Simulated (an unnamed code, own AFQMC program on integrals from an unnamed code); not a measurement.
**WNH₂+ (singlet): AFQMC on the coupled-cluster ladder, def2-SVP**

Aim: compute WNH₂+ (singlet) with auxiliary-field quantum Monte Carlo on the same integrals as coupled cluster, and set the energies side by side.

Method: def2-SVP, frozen cores; program: unnamed code, Gaussian basis, and an in-house AFQMC program on its integrals; all values are calculated.

The runs, in order: PBE (unrestricted); r2SCAN (unrestricted); PBE0 (unrestricted); B3LYP (unrestricted); wB97M-V (unrestricted); B2PLYP (unrestricted); CCSD(T) on RHF; CCSDT(Q) on RHF; CCSD(T) on RHF; MP2 on RHF; Phaseless AFQMC, CISD trial on RHF; Phaseless AFQMC, single-determinant trial on RHF; UHF; CCSD(T) on UHF; Phaseless AFQMC, single-determinant trial on UHF; Free-projection AFQMC, CISD trial on UHF.

4 further runs of the same task are left out: 4 that didn't finish.

### 1 The system

The geometry is a PBE0/def2-TZVP stationary point (not a proven minimum). No spin-orbit coupling is included. Elements past krypton take def2 core potentials.

4 atoms, charge 1, spin multiplicity 1.

Atoms are counted from 1 here; the program's logs count them from 0.

Angles: N2–W1–H3 23.6°, W1–N2–H3 111.9°, W1–N2–H4 135.0°, H3–N2–H4 113.1°, W1–H3–N2 44.5°.

### 2 PBE (unrestricted)

Contents of in.yaml:

```yaml
crystal:
  periodic: [false, false, false]
  atoms:
    - {symbol: W, position_ang: [0.000000, 0.000000, 0.150514]}
    - {symbol: N, position_ang: [0.000000, -0.014412, -1.657340]}
    - {symbol: H, position_ang: [0.000000, 0.940709, -2.050345]}
    - {symbol: H, position_ang: [0.000000, -0.740427, -2.371239]}
basis:
  gaussian: {orbitals: def2-SVP}
total_charge: 1
magnetization: {spin_polarized: true, initial_magnetization: 0}
hamiltonian: {xc: {name: PBE}}
output: {orbitals: {seedname: orbitals}}
```

Started as:

```console
dft run in.yaml --threads 1 --pin off --events-out ev --progress --plain --max-ram 1843MiB
```

Log:

```text
Functional definition: PBE
  name "PBE"
  cite "Perdew, Burke & Ernzerhof, Phys. Rev. Lett. 77, 3865 (1996) doi:10.1103/PhysRevLett.77.3865"
  parent pbe
  parameter kappa = 0.804
  parameter beta = 0.06672455060314922
  exchange = pbe_x(kappa = kappa, mu = beta*pi^2/3)
  correlation = pbe_c(beta = beta)
595 factors; their error is unknown
mean field evaluation 1: about -3309.6792 eV, gradient 7.4e1 eV
mean field evaluation 2: about -3143.1363 eV, gradient 1.6e2 eV
mean field evaluation 4: about -3311.0145 eV, gradient 6.4e1 eV
mean field evaluation 8: about -3333.7816 eV, gradient 4.5e0 eV
mean field evaluation 16: about -3334.1710 eV, gradient 8.1e-2 eV
mean field evaluation 32: about -3335.3657 eV, gradient 1.4e-2 eV
mean field evaluation 64: about -3335.4043 eV, gradient 4.2e-3 eV
mean field evaluation 96: about -3334.7996 eV, gradient 2.2e-1 eV
mean field evaluation 128: about -3334.4661 eV, gradient 3.5e0 eV
mean field evaluation 160: about -3335.3848 eV, gradient 3.6e-1 eV
mean field evaluation 192: about -3334.2903 eV, gradient 4.5e0 eV
mean field evaluation 224: about -3335.3644 eV, gradient 1.3e-1 eV
mean field -3335.40426222 eV, -122.5738458185 hartree, gradient 1.5e-6 eV, S^2 1.919720; 16 other end points of the search recorded, 0 dependent functions left out
reference -3335.40430184 eV, -122.5738472743 hartree; 11, 11 occupied and 45, 45 virtual orbitals, 595 factors
Total energy: -3335.40430184 eV, -122.5738472743 hartree
```

It took 31 s on 1 thread of Arm Neoverse V1, shared host.

From the report: ⟨S²⟩ of the determinant 1.920 (pure singlet: 0.00). The determinant is far from a pure spin state, so its energy mixes those of several spin states (harmless only where they are near-degenerate, as at dissociation).

### 3 r2SCAN (unrestricted)

in.yaml, as its differences from that of step 2:

```diff
@@ -11,3 +11,2 @@
 magnetization: {spin_polarized: true, initial_magnetization: 0}
-hamiltonian: {xc: {name: PBE}}
-output: {orbitals: {seedname: orbitals}}
+hamiltonian: {xc: {name: r2SCAN}}
```

The command is unchanged.

Log, cut to the lines that bear on the results:

```text
Functional definition: r2SCAN
  name "r2SCAN"
  cite "Furness, Kaplan, Ning, Perdew & Sun, J. Phys. Chem. Lett. 11, 8208 (2020) doi:10.1021/acs.jpclett.0c02405"
  cite "Furness, Kaplan, Ning, Perdew & Sun, J. Phys. Chem. Lett. 11, 9248 (2020) doi:10.1021/acs.jpclett.0c03077"
  parent r2scan
[...]
595 factors; their error is unknown
[...]
mean field -3336.39062329 eV, -122.6100939192 hartree, gradient 7.4e-6 eV, S^2 1.938449; 9 other end points of the search recorded, 0 dependent functions left out
reference -3336.39064420 eV, -122.6100946874 hartree; 11, 11 occupied and 45, 45 virtual orbitals, 595 factors
Total energy: -3336.39064420 eV, -122.6100946874 hartree
```

Run time: 69 s. Hardware: 1 thread of Arm Neoverse V1, shared host.

From the report: ⟨S²⟩ of the determinant 1.938 (pure singlet: 0.00). The determinant is far from a pure spin state, so its energy mixes those of several spin states (harmless only where they are near-degenerate, as at dissociation).

### 4 PBE0 (unrestricted)

in.yaml, as its differences from that of step 3:

```diff
@@ -11,2 +11,3 @@
 magnetization: {spin_polarized: true, initial_magnetization: 0}
-hamiltonian: {xc: {name: r2SCAN}}
+hamiltonian: {xc: {name: PBE0}}
+output: {orbitals: {seedname: orbitals}}
```

The command is unchanged.

Log, cut to the lines that bear on the results:

```text
Functional definition: PBE0
  name "PBE0"
  cite "Adamo & Barone, J. Chem. Phys. 110, 6158 (1999) doi:10.1063/1.478522"
  cite "Perdew, Burke & Ernzerhof, Phys. Rev. Lett. 77, 3865 (1996) doi:10.1103/PhysRevLett.77.3865"
  parent pbe
[...]
635 factors; their error is unknown
[...]
mean field -3334.14959100 eV, -122.5277375017 hartree, gradient 1.8e-6 eV, S^2 1.950277; 19 other end points of the search recorded, 0 dependent functions left out
reference -3334.14962091 eV, -122.5277386005 hartree; 11, 11 occupied and 45, 45 virtual orbitals, 635 factors
Total energy: -3334.14962091 eV, -122.5277386005 hartree
```

Run time: 21 s. Hardware: 1 thread of Arm Neoverse V1, shared host.

From the report: ⟨S²⟩ of the determinant 1.950 (pure singlet: 0.00). The determinant is far from a pure spin state, so its energy mixes those of several spin states (harmless only where they are near-degenerate, as at dissociation).

### 5 B3LYP (unrestricted)

in.yaml, as its differences from that of step 4:

```diff
@@ -11,3 +11,2 @@
 magnetization: {spin_polarized: true, initial_magnetization: 0}
-hamiltonian: {xc: {name: PBE0}}
-output: {orbitals: {seedname: orbitals}}
+hamiltonian: {xc: {name: B3LYP}}
```

Launched as before.

Log, cut to the lines that bear on the results:

```text
Functional definition: B3LYP
  name "B3LYP"
  cite "Stephens, Devlin, Chabalowski & Frisch, J. Phys. Chem. 98, 11623 (1994) doi:10.1021/j100096a001"
  cite "Becke, Phys. Rev. A 38, 3098 (1988) doi:10.1103/PhysRevA.38.3098"
  cite "Lee, Yang & Parr, Phys. Rev. B 37, 785 (1988) doi:10.1103/PhysRevB.37.785"
  cite "Vosko, Wilk & Nusair, Can. J. Phys. 58, 1200 (1980) doi:10.1139/p80-159"
[...]
635 factors; their error is unknown
[...]
mean field -3336.84373116 eV, -122.6267453264 hartree, gradient 2.0e-6 eV, S^2 1.917886; 20 other end points of the search recorded, 0 dependent functions left out
reference -3336.84393012 eV, -122.6267526378 hartree; 11, 11 occupied and 45, 45 virtual orbitals, 635 factors
Total energy: -3336.84393012 eV, -122.6267526378 hartree
```

Wall time 24 s (1 thread of Arm Neoverse V1, shared host).

From the report: ⟨S²⟩ of the determinant 1.918 (pure singlet: 0.00). The determinant is far from a pure spin state, so its energy mixes those of several spin states (harmless only where they are near-degenerate, as at dissociation).

### 6 wB97M-V (unrestricted)

in.yaml, as its differences from that of step 5:

```diff
@@ -11,2 +11,3 @@
 magnetization: {spin_polarized: true, initial_magnetization: 0}
-hamiltonian: {xc: {name: B3LYP}}
+hamiltonian: {xc: {name: wB97M-V}}
+output: {orbitals: {seedname: orbitals}}
```

Launched as before.

Log, cut to the lines that bear on the results:

```text
Functional definition: wB97M-V
  name "wB97M-V"
  cite "Mardirossian & Head-Gordon, J. Chem. Phys. 144, 214110 (2016) doi:10.1063/1.4952647"
  cite "Becke, J. Chem. Phys. 107, 8554 (1997) doi:10.1063/1.475007"
  cite "Vydrov & Van Voorhis, J. Chem. Phys. 133, 244103 (2010) doi:10.1063/1.3521275"
  # Of w^i u^j: cxij and so on, Table III.
[...]
  gx(w, u) = 1 - cx + cx01*u + cx10*w
  gss(w, u) = css00 + css04*u^4 + css10*w + css20*w^2 + css43*w^4*u^3
  gos(w, u) = cos00 + cos10*w + (cos20 + cos21*u)*w^2 + (cos60 + cos61*u)*w^6
[...]
      + integral(e_c_pw_mod_opposite_spin*gos(b97_w_opposite, b97_u_opposite)) + vv10(b, c)
610 factors; their error is unknown
147 factors; integrals over basis functions are off by at most 7.1e-4 eV
[...]
mean field -3332.82244549 eV, -122.4789658035 hartree, gradient 1.6e-6 eV, S^2 1.863615; 19 other end points of the search recorded, 0 dependent functions left out
reference -3332.82249078 eV, -122.4789674679 hartree; 11, 11 occupied and 45, 45 virtual orbitals, 610 factors
Total energy: -3332.82249078 eV, -122.4789674679 hartree
```

Run time: 2.6 min. Hardware: 1 thread of Arm Neoverse V1, shared host; peak memory 0.3 GiB.

From the report: ⟨S²⟩ of the determinant 1.864 (pure singlet: 0.00). The determinant is far from a pure spin state, so its energy mixes those of several spin states (harmless only where they are near-degenerate, as at dissociation).

### 7 B2PLYP (unrestricted)

in.yaml, as its differences from that of step 6:

```diff
@@ -11,3 +11,3 @@
 magnetization: {spin_polarized: true, initial_magnetization: 0}
-hamiltonian: {xc: {name: wB97M-V}}
-output: {orbitals: {seedname: orbitals}}
+hamiltonian: {xc: {name: B2PLYP}}
+correlation: {electrons: outside_noble_gas}
```

The command is unchanged.

Log, cut to the lines that bear on the results:

```text
Functional definition: B2PLYP
  name "B2PLYP"
  cite "Grimme, J. Chem. Phys. 124, 034108 (2006) doi:10.1063/1.2148954"
  cite "Becke, Phys. Rev. A 38, 3098 (1988) doi:10.1103/PhysRevA.38.3098"
  cite "Lee, Yang & Parr, Phys. Rev. B 37, 785 (1988) doi:10.1103/PhysRevB.37.785"
[...]
564 factors; integrals over basis functions are off by at most 1.4e-3 eV
[...]
mean field -3326.54564823 eV, -122.2482977589 hartree, gradient 2.8e-8 eV, S^2 1.962271; 22 other end points of the search recorded, 0 dependent functions left out
5 core orbitals not correlated: weight in the atoms' cores, before any rotation towards them, 0.994 or more for the frozen orbitals, at most 0.003 for the correlated occupied ones
reference -3326.54577287 eV, -122.2483023393 hartree; 6, 6 occupied and 45, 45 virtual orbitals, 564 factors
second order -9.31631442 eV of doubles, -0.00000000 eV of singles
Total energy: -3329.06117777 eV, -122.3407417642 hartree
```

It took 41 s on 1 thread of Arm Neoverse V1, shared host.

From the report: ⟨S²⟩ of the determinant 1.962 (pure singlet: 0.00). The determinant is far from a pure spin state, so its energy mixes those of several spin states (harmless only where they are near-degenerate, as at dissociation).

### 8 CCSD(T) on RHF

in.yaml, as its differences from that of step 7:

```diff
@@ -10,4 +10,3 @@
 total_charge: 1
-magnetization: {spin_polarized: true, initial_magnetization: 0}
-hamiltonian: {xc: {name: B2PLYP}}
-correlation: {electrons: outside_noble_gas}
+magnetization: {spin_polarized: false}
+correlation: {method: ccsd_t, electrons: outside_noble_gas, hamiltonian_folder: ham}
```

Launched as before.

Log, cut to the lines that bear on the results:

```text
Functional definition: HF
  name "HF"
  cite "Fock, Z. Phys. 61, 126 (1930) doi:10.1007/BF01340294"
  parent pbe
[...]
564 factors; integrals over basis functions are off by at most 1.4e-3 eV
[...]
mean field -3308.05728629 eV, -121.5688629894 hartree, gradient 2.2e-6 eV, S^2 0.000000; 20 other end points of the search recorded, 0 dependent functions left out; unrestricted orbitals would lower it
[...]
determinant -3308.05728629 eV, -121.5688629894 hartree, with singles and doubles -3316.30284374 eV, -121.8718816368 hartree
determinant -3308.05456169 eV, -121.5687628624 hartree, with singles and doubles -3316.31088333 eV, -121.8721770862 hartree
determinant -3307.41604602 eV, -121.5452978441 hartree, with singles and doubles -3315.42589885 eV, -121.8396545064 hartree
[...]
determinant -3308.05456169 eV, -121.5687628624 hartree, with singles and doubles -3316.34531066 eV, -121.8734422673 hartree
determinant -3308.05456169 eV, -121.5687628624 hartree, with singles and doubles -3316.31088284 eV, -121.8721770682 hartree
determinant -3308.05456169 eV, -121.5687628624 hartree, with singles and doubles -3316.34531166 eV, -121.8734423037 hartree
[...]
unrestricted determinant -3309.77314829 eV, -121.6319197547 hartree, S^2 1.9988
5 core orbitals not correlated: weight in the atoms' cores, before any rotation towards them, 0.993 or more for the frozen orbitals, at most 0.004 for the correlated occupied ones
reference -3308.05456169 eV, -121.5687628624 hartree; 6, 6 occupied and 45, 45 virtual orbitals, 564 factors
second order -7.71103706 eV of doubles, -0.00000000 eV of singles
cycle   1  -8.29075072 eV  change   -1.7e-6 eV  update   7.3e-6
perturbative correction -0.43146669 eV, -0.0158561083 hartree
Total energy: -3316.77677910 eV, -121.8892984400 hartree
```

Run time: 26 s. Hardware: 1 thread of Arm Neoverse V1, shared host.

From the report: correlation -8.7222 eV; T1 0.038; largest double amplitude 0.18.

This run also writes the integrals to the folder ham.

### 9 CCSDT(Q) on RHF

in.yaml, as its differences from that of step 8:

```diff
@@ -11,2 +11,2 @@
 magnetization: {spin_polarized: false}
-correlation: {method: ccsd_t, electrons: outside_noble_gas, hamiltonian_folder: ham}
+correlation: {method: ccsdt_q, electrons: outside_noble_gas}
```

Launched as before.

Log, cut to the lines that bear on the results:

```text
Functional definition: HF
  name "HF"
  cite "Fock, Z. Phys. 61, 126 (1930) doi:10.1007/BF01340294"
  parent pbe
[...]
1062 factors; integrals over basis functions are off by at most 2.3e-7 eV
[...]
mean field -3308.05735709 eV, -121.5688655913 hartree, gradient 2.5e-6 eV, S^2 0.000000; 20 other end points of the search recorded, 0 dependent functions left out; unrestricted orbitals would lower it
[...]
determinant -3308.05735709 eV, -121.5688655913 hartree, with singles and doubles -3316.30292363 eV, -121.8718845724 hartree
determinant -3308.05463166 eV, -121.5687654335 hartree, with singles and doubles -3316.31096112 eV, -121.8721799448 hartree
determinant -3307.41611918 eV, -121.5453005327 hartree, with singles and doubles -3315.42597691 eV, -121.8396573748 hartree
[...]
determinant -3308.05463166 eV, -121.5687654335 hartree, with singles and doubles -3316.34538790 eV, -121.8734451056 hartree
determinant -3308.05463166 eV, -121.5687654335 hartree, with singles and doubles -3316.31096113 eV, -121.8721799453 hartree
determinant -3308.05463166 eV, -121.5687654335 hartree, with singles and doubles -3316.34538786 eV, -121.8734451043 hartree
unrestricted determinant -3309.77322034 eV, -121.6319224027 hartree, S^2 1.9988
5 core orbitals not correlated: weight in the atoms' cores, before any rotation towards them, 0.993 or more for the frozen orbitals, at most 0.004 for the correlated occupied ones
reference -3308.05463166 eV, -121.5687654335 hartree; 6, 6 occupied and 45, 45 virtual orbitals, 1062 factors
second order -7.71108003 eV of doubles, -0.00000000 eV of singles
cycle   1  -7.73103252 eV  change   -2.0e-2 eV  update   1.4e-1
[...]
cycle  61  -8.89530970 eV  change    6.6e-7 eV  update   1.4e-6
perturbative correction -0.06809033 eV, -0.0025022734 hartree
Total energy: -3317.01803168 eV, -121.8981643088 hartree
```

It took 85 s on 1 thread of Arm Neoverse V1, shared host; peak memory 0.35 GiB.

From the report: correlation -8.9634 eV; T1 0.048; largest double amplitude 0.39.

### 10 CCSD(T) on RHF

in.yaml, as its differences from that of step 9:

```diff
@@ -8,5 +8,5 @@
 basis:
-  gaussian: {orbitals: def2-SVP}
+  gaussian: {orbitals: def2-TZVPP}
 total_charge: 1
 magnetization: {spin_polarized: false}
-correlation: {method: ccsdt_q, electrons: outside_noble_gas}
+correlation: {method: ccsd_t, electrons: outside_noble_gas}
```

The command is unchanged.

Log, cut to the lines that bear on the results:

```text
Functional definition: HF
  name "HF"
  cite "Fock, Z. Phys. 61, 126 (1930) doi:10.1007/BF01340294"
  parent pbe
[...]
718 factors; integrals over basis functions are off by at most 1.2e-3 eV
[...]
mean field -3310.26586187 eV, -121.6500266449 hartree, gradient 1.9e-9 eV, S^2 0.000000; 20 other end points of the search recorded, 0 dependent functions left out; unrestricted orbitals would lower it
[...]
determinant -3310.26586187 eV, -121.6500266449 hartree, with singles and doubles -3320.37722519 eV, -122.0216123933 hartree
determinant -3310.26017046 eV, -121.6498174895 hartree, with singles and doubles -3320.38119983 eV, -122.0217584586 hartree
determinant -3309.57593640 eV, -121.6246723517 hartree, with singles and doubles -3319.47556299 eV, -121.9884769186 hartree
[...]
determinant -3307.77936512 eV, -121.5586495749 hartree, with singles and doubles -3317.36647014 eV, -121.9109691858 hartree
determinant -3307.19931454 eV, -121.5373331091 hartree, with singles and doubles -3317.10374425 eV, -121.9013141875 hartree
determinant -3310.26017046 eV, -121.6498174895 hartree, with singles and doubles -3320.27470550 eV, -122.0178448641 hartree
unrestricted determinant -3312.04322790 eV, -121.7153436419 hartree, S^2 2.0021
5 core orbitals not correlated: weight in the atoms' cores, before any rotation towards them, 0.992 or more for the frozen orbitals, at most 0.004 for the correlated occupied ones
reference -3310.26017046 eV, -121.6498174895 hartree; 6, 6 occupied and 104, 104 virtual orbitals, 718 factors
second order -9.62097123 eV of doubles, -0.00000000 eV of singles
cycle   1  -10.01453340 eV  change    2.4e-6 eV  update   5.4e-6
perturbative correction -0.61349408 eV, -0.0225454917 hartree
Total energy: -3320.88819794 eV, -122.0403902955 hartree
```

Run time: 2 min. Hardware: 1 thread of Arm Neoverse V1, shared host; peak memory 0.49 GiB.

From the report: correlation -10.6280 eV; T1 0.036; largest double amplitude 0.15.

### 11 MP2 on RHF

in.yaml, as its differences from that of step 10:

```diff
@@ -8,5 +8,5 @@
 basis:
-  gaussian: {orbitals: def2-TZVPP}
+  gaussian: {orbitals: "def2-QZVPP.json"}
 total_charge: 1
 magnetization: {spin_polarized: false}
-correlation: {method: ccsd_t, electrons: outside_noble_gas}
+correlation: {method: mp2, electrons: outside_noble_gas}
```

The command is unchanged.

Log, cut to the lines that bear on the results:

```text
Functional definition: HF
  name "HF"
  cite "Fock, Z. Phys. 61, 126 (1930) doi:10.1007/BF01340294"
  parent pbe
[...]
1203 factors; integrals over basis functions are off by at most 1.0e-3 eV
[...]
mean field -3310.37811375 eV, -121.6541518254 hartree, gradient 2.7e-6 eV, S^2 0.000000; 19 other end points of the search recorded, 0 dependent functions left out; unrestricted orbitals would lower it
unrestricted determinant -3312.16444909 eV, -121.7197984385 hartree, S^2 2.0025
5 core orbitals not correlated: weight in the atoms' cores, before any rotation towards them, 0.992 or more for the frozen orbitals, at most 0.004 for the correlated occupied ones
reference -3310.37811375 eV, -121.6541518254 hartree; 6, 6 occupied and 187, 187 virtual orbitals, 1203 factors
second order -10.23820241 eV of doubles, -0.00000000 eV of singles
Total energy: -3320.61631616 eV, -122.0303988244 hartree
```

Run time: 81 s. Hardware: 1 thread of Arm Neoverse V1, shared host; peak memory 0.39 GiB.

### 12 Phaseless AFQMC, CISD trial on RHF

It reads the integrals that the CCSD(T) run on this determinant wrote.

Started as:

```console
afqmc ham --method phaseless --trial cisd --walkers 60 --populations 1 --least-time 40 --time-step 0.005 --steps-per-block 50 --equilibration-blocks 40 --max-blocks 300 --target-error 0.00042 --factor-cut 1e-05 --seed 7992 --release-times 0.24,0.6,1.2,2,3,4.2 --release-step 0.04 --release-every 4 --taylor-order 6
```

Log:

```text
orbitals 51  electrons 6 6  factors 432 of 564
reference energy -121.56876286 Eh
CCSD correlation -0.30467942 Eh in 36 cycles, weight of the determinant in the CISD state 0.7992
energy of the start -121.873442 Eh
 block  time / (1/Eh)  mean weight  energy / Eh
     1     0.250  1.0005  -121.872810
     2     0.500  0.9977  -121.870322
     3     0.750  0.9983  -121.874750
     4     1.000  1.0005  -121.874191
     5     1.250  0.9974  -121.878343
     6     1.500  0.9997  -121.876350
     7     1.750  0.9990  -121.890173
     8     2.000  0.9992  -121.888476
     9     2.250  0.9994  -121.886365
    10     2.500  1.0017  -121.882959
    17     4.250  1.0046  -121.878367
    25     6.250  0.9991  -121.871262
    33     8.250  1.0019  -121.892612
    41    10.250  0.9978  -121.892500
    49    12.250  1.0015  -121.885491
    57    14.250  0.9987  -121.892795
    65    16.250  0.9994  -121.903373
    73    18.250  0.9987  -121.892063
    81    20.250  0.9975  -121.895264
    89    22.250  1.0005  -121.898661
    97    24.250  0.9990  -121.898931
   105    26.250  0.9995  -121.887764
   113    28.250  0.9978  -121.888053
   121    30.250  0.9995  -121.890963
   129    32.250  1.0028  -121.889305
   137    34.250  1.0009  -121.896483
   145    36.250  0.9992  -121.898268
   153    38.250  1.0021  -121.892988
   161    40.250  1.0031  -121.900887
   169    42.250  0.9978  -121.878113
   177    44.250  0.9990  -121.903610
   185    46.250  0.9996  -121.883239
   193    48.250  0.9973  -121.888500
   201    50.250  0.9990  -121.872652
   209    52.250  0.9982  -121.897061
   217    54.250  1.0015  -121.892321
   225    56.250  1.0002  -121.893011
   233    58.250  1.0034  -121.895450
   241    60.250  0.9997  -121.889770
   249    62.250  1.0003  -121.884253
   257    64.250  1.0013  -121.910428
   265    66.250  0.9997  -121.881775
   273    68.250  1.0004  -121.864441
   281    70.250  1.0011  -121.886816
   289    72.250  1.0014  -121.897970
   297    74.250  1.0018  -121.887697
   305    76.250  1.0014  -121.887439
   313    78.250  0.9989  -121.902478
   321    80.250  1.0027  -121.902835
   329    82.250  1.0014  -121.900769
   337    84.250  1.0044  -121.900194
blocks merged  error / Eh  count
     1  0.000743  300
     2  0.000938  150
     4  0.001117  75
     8  0.001168  37
    16  0.001467  18
    32  0.001626  9
released: time / (1/Eh)  energy / Eh  error  mean overlap
  0.24  -121.893270  0.001883  0.9901
  0.60  -121.891579  0.001868  0.9898
  1.20  -121.893290  0.002096  0.9820
  2.00  -121.890918  0.005027  1.0207
  3.00  -121.882388  0.009025  1.1698
  4.20  -121.901744  0.025969  1.2360
energy -121.892833 +/- 0.001467 Eh
```

Energy -3316.8730 ± 0.0399 eV. The run doesn't count as converged. Caveats: constraint bias not in the error; error not settled; error above the target.

[end of part 1 of 2]
